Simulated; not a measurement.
# C₁₀H₇Br: one molecule under many settings

Aim: run C₁₀H₇Br under a spread of inputs, and see what each costs and gives.

Computed with an electronic-structure code, Gaussian basis. Level: the settings change from run to run.

**1. The geometry**

The structure was relaxed beforehand with PBE0-D4 in a triple-zeta def2 set.

SMILES `Brc1cccc2ccccc12`, 18 atoms, charge 0, spin multiplicity 1.

Atoms are counted from 1 here; the program's logs count them from 0.

Bond lengths: Br1–C2 1.891 Å, C2–C3 1.366 Å, C2–C11 1.416 Å, C3–C4 1.406 Å, C3–H12 1.082 Å, C4–C5 1.365 Å, C4–H13 1.084 Å, C5–C6 1.411 Å, C5–H14 1.084 Å, C6–C7 1.412 Å, C6–C11 1.425 Å, C7–C8 1.366 Å, C7–H15 1.085 Å, C8–C9 1.406 Å, C8–H16 1.084 Å, C9–C10 1.367 Å, C9–H17 1.084 Å, C10–C11 1.411 Å and more. Angles: Br1–C2–C3 118.0°, Br1–C2–C11 120.0°, C3–C2–C11 122.0°, C2–C3–C4 119.8°, C2–C3–H12 119.9°, C4–C3–H12 120.2°, C3–C4–C5 120.4°, C3–C4–H13 119.1°, C5–C4–H13 120.5°, C4–C5–C6 120.7°, C4–C5–H14 120.6°, C6–C5–H14 118.7°, C5–C6–C7 121.3°, C5–C6–C11 119.9°, C7–C6–C11 118.9°, C6–C7–C8 121.0°, C6–C7–H15 118.4°, C8–C7–H15 120.6° and more.

**2. rPW86-PBE/def2-SVP**

The input, in.yaml:

```yaml
crystal:
  periodic: [false, false, false]
  atoms:
    - {symbol: Br, position_ang: [0.973072, -3.221048, -0.924487]}
    - {symbol: C, position_ang: [1.006257, -1.340378, -0.725892]}
    - {symbol: C, position_ang: [2.067970, -0.659413, -1.251191]}
    - {symbol: C, position_ang: [2.133010, 0.739298, -1.126441]}
    - {symbol: C, position_ang: [1.140777, 1.421816, -0.483004]}
    - {symbol: C, position_ang: [0.036275, 0.737305, 0.066232]}
    - {symbol: C, position_ang: [-0.997130, 1.429311, 0.734190]}
    - {symbol: C, position_ang: [-2.064469, 0.761195, 1.264185]}
    - {symbol: C, position_ang: [-2.145560, -0.638044, 1.148539]}
    - {symbol: C, position_ang: [-1.163186, -1.341376, 0.508301]}
    - {symbol: C, position_ang: [-0.048533, -0.680734, -0.049488]}
    - {symbol: H, position_ang: [2.855935, -1.197826, -1.761773]}
    - {symbol: H, position_ang: [2.980495, 1.267145, -1.547550]}
    - {symbol: H, position_ang: [1.186581, 2.500749, -0.384286]}
    - {symbol: H, position_ang: [-0.925041, 2.508431, 0.817942]}
    - {symbol: H, position_ang: [-2.850226, 1.306196, 1.774243]}
    - {symbol: H, position_ang: [-2.994396, -1.163235, 1.570751]}
    - {symbol: H, position_ang: [-1.229532, -2.418192, 0.421528]}
basis:
  gaussian: {orbitals: def2-SVP}
hamiltonian: {xc: {name: rPW86-PBE}}
output: {forces: true}
```

The run is started by

```bash
> dft run in.yaml --threads 4 --pin off --events-out ev --progress --plain --max-ram 66560MiB --backend cpu
```

What it wrote, cut to the lines that bear on the results:

```text
Functional definition: rPW86-PBE
  name "rPW86-PBE"
  cite "Murray, Lee & Langreth, J. Chem. Theory Comput. 5, 2754 (2009) doi:10.1021/ct900365q"
  cite "Perdew, Burke & Ernzerhof, Phys. Rev. Lett. 77, 3865 (1996) doi:10.1103/PhysRevLett.77.3865"
  parent pbe
[...]
2331 factors; their error is unknown
[...]
mean field -80561.14127936 eV, -2960.5673357138 hartree, gradient 5.0e-6 eV, S^2 0.000000; 0 other end points of the search recorded, 0 dependent functions left out
[...]
reference -80561.14140293 eV, -2960.5673402549 hartree; 51, 51 occupied and 156, 156 virtual orbitals, 2331 factors
Total energy: -80561.14140293 eV, -2960.5673402549 hartree
Atom 0 at     0.973072    -3.221048    -0.924487 Å, force     0.012812    -0.760994    -0.095306 eV/Å
Atom 1 at     1.006257    -1.340378    -0.725892 Å, force    -0.213083    -0.406943     0.074244 eV/Å
Atom 2 at     2.067970    -0.659413    -1.251191 Å, force     0.497923     0.118583    -0.269639 eV/Å
Atom 3 at     2.133010     0.739298    -1.126441 Å, force     0.442155    -0.009460    -0.252645 eV/Å
Atom 4 at     1.140777     1.421816    -0.483004 Å, force    -0.148311     0.422196     0.133252 eV/Å
Atom 5 at     0.036275     0.737305     0.066232 Å, force     0.016338     0.292459     0.024527 eV/Å
Atom 6 at    -0.997130     1.429311     0.734190 Å, force     0.182209     0.388652    -0.058763 eV/Å
Atom 7 at    -2.064469     0.761195     1.264185 Å, force    -0.442772     0.008129     0.252882 eV/Å
Atom 8 at    -2.145560    -0.638044     1.148539 Å, force    -0.442623     0.010685     0.253052 eV/Å
Atom 9 at    -1.163186    -1.341376     0.508301 Å, force     0.106938    -0.353990    -0.101817 eV/Å
Atom 10 at    -0.048533    -0.680734    -0.049488 Å, force    -0.039754    -0.236732    -0.004782 eV/Å
Atom 11 at     2.855935    -1.197826    -1.761773 Å, force     0.385104    -0.249177    -0.247883 eV/Å
Atom 12 at     2.980495     1.267145    -1.547550 Å, force     0.416977     0.253533    -0.207937 eV/Å
Atom 13 at     1.186581     2.500749    -0.384286 Å, force     0.019409     0.512200     0.048169 eV/Å
Atom 14 at    -0.925041     2.508431     0.817942 Å, force     0.035516     0.512443     0.039063 eV/Å
Atom 15 at    -2.850226     1.306196     1.774243 Å, force    -0.386950     0.259979     0.250213 eV/Å
Atom 16 at    -2.994396    -1.163235     1.570751 Å, force    -0.417484    -0.249874     0.208630 eV/Å
Atom 17 at    -1.229532    -2.418192     0.421528 Å, force    -0.024403    -0.511688    -0.045259 eV/Å
Dipole moment:    -0.039927     0.277174     0.054768 e Å
```

Run time: 9 s. Hardware: 4 threads of AMD EPYC 7R13, shared host; peak memory 0.47 GiB.

Largest force 0.767 eV/Å, dipole 1.37 D.

**3. wB97M-V/aug-pcseg-2**

This run has multiplicity 3.

in.yaml: that of step 2 with these lines changed.

```diff
@@ -22,4 +22,4 @@
 basis:
-  gaussian: {orbitals: def2-SVP}
-hamiltonian: {xc: {name: rPW86-PBE}}
-output: {forces: true}
+  gaussian: {orbitals: aug-pcseg-2}
+magnetization: {spin_polarized: true, initial_magnetization: 2}
+hamiltonian: {xc: {name: wB97M-V}}
```

The run is started by

```bash
> dft run in.yaml --threads 4 --pin off --events-out ev --progress --plain --max-ram 66560MiB --backend cuda --devices 0, --max-vram 37GiB
```

What it wrote, cut to the lines that bear on the results:

```text
Functional definition: wB97M-V
  name "wB97M-V"
  cite "Mardirossian & Head-Gordon, J. Chem. Phys. 144, 214110 (2016) doi:10.1063/1.4952647"
  cite "Becke, J. Chem. Phys. 107, 8554 (1997) doi:10.1063/1.475007"
  cite "Vydrov & Van Voorhis, J. Chem. Phys. 133, 244103 (2010) doi:10.1063/1.3521275"
  # Of w^i u^j: cxij and so on, Table III.
[...]
  gx(w, u) = 1 - cx + cx01*u + cx10*w
  gss(w, u) = css00 + css04*u^4 + css10*w + css20*w^2 + css43*w^4*u^3
  gos(w, u) = cos00 + cos10*w + (cos20 + cos21*u)*w^2 + (cos60 + cos61*u)*w^6
[...]
      + integral(e_c_pw_mod_opposite_spin*gos(b97_w_opposite, b97_u_opposite)) + vv10(b, c)
2879 factors; their error is unknown
1113 factors; integrals over basis functions are off by at most 3.5e-5 eV
[...]
mean field -80523.67388726 eV, -2959.1904344503 hartree, gradient 2.1e-5 eV, S^2 2.030906; 6 other end points of the search recorded, 10 dependent functions left out
reference -80523.67400263 eV, -2959.1904386901 hartree; 52, 50 occupied and 618, 620 virtual orbitals, 2879 factors
Total energy: -80523.67400263 eV, -2959.1904386901 hartree
```

It took 67 s on 1 × H100 (card shared with other runs) with 4 threads of AMD EPYC 7R13, shared host; peak host memory 1.9 GiB.

⟨S²⟩ 2.031.

**4. B3LYP/aug-cc-pVTZ**

Set apart from the defaults: finite nuclei, D4 dispersion.

in.yaml: that of step 3 with these lines changed.

```diff
@@ -22,4 +22,3 @@
 basis:
-  gaussian: {orbitals: aug-pcseg-2}
-magnetization: {spin_polarized: true, initial_magnetization: 2}
-hamiltonian: {xc: {name: wB97M-V}}
+  gaussian: {orbitals: aug-cc-pVTZ, nuclear_model: gaussian}
+hamiltonian: {xc: {name: B3LYP}, dispersion: d4}
```

Launched as before.

What it wrote, cut to the lines that bear on the results:

```text
Functional definition: B3LYP
  name "B3LYP"
  cite "Stephens, Devlin, Chabalowski & Frisch, J. Phys. Chem. 98, 11623 (1994) doi:10.1021/j100096a001"
  cite "Becke, Phys. Rev. A 38, 3098 (1988) doi:10.1103/PhysRevA.38.3098"
  cite "Lee, Yang & Parr, Phys. Rev. B 37, 785 (1988) doi:10.1103/PhysRevB.37.785"
  cite "Vosko, Wilk & Nusair, Can. J. Phys. 58, 1200 (1980) doi:10.1139/p80-159"
[...]
2887 factors; their error is unknown
[...]
mean field -80535.89197523 eV, -2959.6394409014 hartree, gradient 1.7e-5 eV, S^2 0.000000; 0 other end points of the search recorded, 0 dependent functions left out
reference -80535.89238013 eV, -2959.6394557814 hartree; 51, 51 occupied and 629, 629 virtual orbitals, 2887 factors
Total energy: -80536.99548179 eV, -2959.6799940194 hartree
```

Run time: 12 s. Hardware: 1 × H100 (card shared with other runs) with 4 threads of AMD EPYC 7R13, shared host; peak host memory 1.2 GiB.

**5. revPBE/def2-TZVPD**

This run has atoms shaken by 0.08 Å, a point charge of 1.00 e beside it.

The input, in.yaml:

```yaml
crystal:
  periodic: [false, false, false]
  atoms:
    - {symbol: Br, position_ang: [0.953089, -3.181754, -0.893709]}
    - {symbol: C, position_ang: [0.908132, -1.352236, -0.702279]}
    - {symbol: C, position_ang: [2.127531, -0.589812, -1.306209]}
    - {symbol: C, position_ang: [2.135398, 0.746873, -1.066421]}
    - {symbol: C, position_ang: [1.211913, 1.618266, -0.559189]}
    - {symbol: C, position_ang: [-0.024499, 0.880581, -0.013979]}
    - {symbol: C, position_ang: [-0.988445, 1.370014, 0.647074]}
    - {symbol: C, position_ang: [-2.209694, 0.699076, 1.172681]}
    - {symbol: C, position_ang: [-2.049628, -0.514086, 1.115599]}
    - {symbol: C, position_ang: [-1.191571, -1.354934, 0.600266]}
    - {symbol: C, position_ang: [0.058908, -0.738224, 0.074020]}
    - {symbol: H, position_ang: [2.744343, -1.275608, -1.764269]}
    - {symbol: H, position_ang: [2.962507, 1.189298, -1.609055]}
    - {symbol: H, position_ang: [1.248263, 2.469168, -0.406537]}
    - {symbol: H, position_ang: [-0.900889, 2.539988, 0.838201]}
    - {symbol: H, position_ang: [-2.643982, 1.449435, 1.682425]}
    - {symbol: H, position_ang: [-3.003971, -1.230545, 1.594298]}
    - {symbol: H, position_ang: [-1.036330, -2.395694, 0.427647]}
basis:
  gaussian: {orbitals: def2-TZVPD, point_charges: [{charge: 1.00, position_ang: [5.854, -0.526, -0.023]}]}
hamiltonian: {xc: {name: revPBE}}
```

Same command.

What it wrote:

```text
Functional definition: revPBE
  name "revPBE"
  cite "Zhang & Yang, Phys. Rev. Lett. 80, 890 (1998) doi:10.1103/PhysRevLett.80.890"
  cite "Perdew, Burke & Ernzerhof, Phys. Rev. Lett. 77, 3865 (1996) doi:10.1103/PhysRevLett.77.3865"
  parameter kappa = 1.245
  parameter beta = 0.06672455060314922
  exchange = pbe_x(kappa = kappa, mu = beta*pi^2/3)
  correlation = pbe_c(beta = beta)
2517 factors; their error is unknown
mean field evaluation 1: about -80462.5227 eV, gradient 1.3e2 eV
mean field evaluation 2: about -78840.7504 eV, gradient 6.5e2 eV
mean field evaluation 4: about -80493.3211 eV, gradient 9.0e1 eV
mean field evaluation 8: about -80518.5945 eV, gradient 4.0e0 eV
mean field evaluation 16: about -80518.5524 eV, gradient 1.7e-1 eV
mean field -80518.55246782 eV, -2959.0022257575 hartree, gradient 6.4e-5 eV, S^2 0.000000; 0 other end points of the search recorded, 0 dependent functions left out
reference -80518.55256801 eV, -2959.0022294392 hartree; 51, 51 occupied and 439, 439 virtual orbitals, 2517 factors
Total energy: -80518.55256801 eV, -2959.0022294392 hartree
```

Run time: 8.5 s. Hardware: 1 × H100 (card shared with other runs) with 4 threads of AMD EPYC 7R13, shared host; peak host memory 1.1 GiB.

**6. wB97X-V/aug-cc-pVTZ**

This run has multiplicity 3.

The input, in.yaml:

```yaml
crystal:
  periodic: [false, false, false]
  atoms:
    - {symbol: Br, position_ang: [0.973072, -3.221048, -0.924487]}
    - {symbol: C, position_ang: [1.006257, -1.340378, -0.725892]}
    - {symbol: C, position_ang: [2.067970, -0.659413, -1.251191]}
    - {symbol: C, position_ang: [2.133010, 0.739298, -1.126441]}
    - {symbol: C, position_ang: [1.140777, 1.421816, -0.483004]}
    - {symbol: C, position_ang: [0.036275, 0.737305, 0.066232]}
    - {symbol: C, position_ang: [-0.997130, 1.429311, 0.734190]}
    - {symbol: C, position_ang: [-2.064469, 0.761195, 1.264185]}
    - {symbol: C, position_ang: [-2.145560, -0.638044, 1.148539]}
    - {symbol: C, position_ang: [-1.163186, -1.341376, 0.508301]}
    - {symbol: C, position_ang: [-0.048533, -0.680734, -0.049488]}
    - {symbol: H, position_ang: [2.855935, -1.197826, -1.761773]}
    - {symbol: H, position_ang: [2.980495, 1.267145, -1.547550]}
    - {symbol: H, position_ang: [1.186581, 2.500749, -0.384286]}
    - {symbol: H, position_ang: [-0.925041, 2.508431, 0.817942]}
    - {symbol: H, position_ang: [-2.850226, 1.306196, 1.774243]}
    - {symbol: H, position_ang: [-2.994396, -1.163235, 1.570751]}
    - {symbol: H, position_ang: [-1.229532, -2.418192, 0.421528]}
basis:
  gaussian: {orbitals: aug-cc-pVTZ}
magnetization: {spin_polarized: true, initial_magnetization: 2}
hamiltonian: {xc: {name: wB97X-V}}
output: {forces: true}
```

Launched as before.

What it wrote, cut to the lines that bear on the results:

```text
Functional definition: wB97X-V
  name "wB97X-V"
  cite "Mardirossian & Head-Gordon, Phys. Chem. Chem. Phys. 16, 9904 (2014) doi:10.1039/C3CP54374A"
  cite "Becke, J. Chem. Phys. 107, 8554 (1997) doi:10.1063/1.475007"
  cite "Vydrov & Van Voorhis, J. Chem. Phys. 133, 244103 (2010) doi:10.1063/1.3521275"
[...]
      + integral(e_c_pw_opposite_spin*poly(b97_u_opposite, cos0, cos1)) + vv10(b, c)
2880 factors; their error is unknown
967 factors; integrals over basis functions are off by at most 2.7e-5 eV
[...]
mean field -80522.58020414 eV, -2959.1502423370 hartree, gradient 2.9e-6 eV, S^2 2.037976; 4 other end points of the search recorded, 0 dependent functions left out
[...]
reference -80522.58020165 eV, -2959.1502422456 hartree; 52, 50 occupied and 628, 630 virtual orbitals, 2880 factors
Total energy: -80522.58020165 eV, -2959.1502422456 hartree
[...]
Atom 8 at    -2.145560    -0.638044     1.148539 Å, force    -1.768367     2.823993     1.332604 eV/Å
Atom 9 at    -1.163186    -1.341376     0.508301 Å, force     2.195345    -0.732187    -1.333722 eV/Å
Atom 10 at    -0.048533    -0.680734    -0.049488 Å, force    -0.832107    -0.543614     0.410545 eV/Å
Atom 11 at     2.855935    -1.197826    -1.761773 Å, force     0.047761     0.065863    -0.019513 eV/Å
Atom 12 at     2.980495     1.267145    -1.547550 Å, force     0.040567    -0.064741    -0.030602 eV/Å
Atom 13 at     1.186581     2.500749    -0.384286 Å, force    -0.022791     0.016344     0.014835 eV/Å
Atom 14 at    -0.925041     2.508431     0.817942 Å, force     0.024184     0.030781    -0.010179 eV/Å
Atom 15 at    -2.850226     1.306196     1.774243 Å, force    -0.043790    -0.043006     0.019948 eV/Å
Atom 16 at    -2.994396    -1.163235     1.570751 Å, force    -0.038879     0.044473     0.027259 eV/Å
Atom 17 at    -1.229532    -2.418192     0.421528 Å, force    -0.002032    -0.018938    -0.001010 eV/Å
Dipole moment:    -0.034026     0.303699     0.054477 e Å
```

Run time: 79 s. Hardware: 1 × H100 (card shared with other runs) with 4 threads of AMD EPYC 7R13, shared host; peak host memory 1.9 GiB.

Largest force 5.145 eV/Å, dipole 1.49 D, ⟨S²⟩ 2.038.

(Continued in part 2 of 2.)
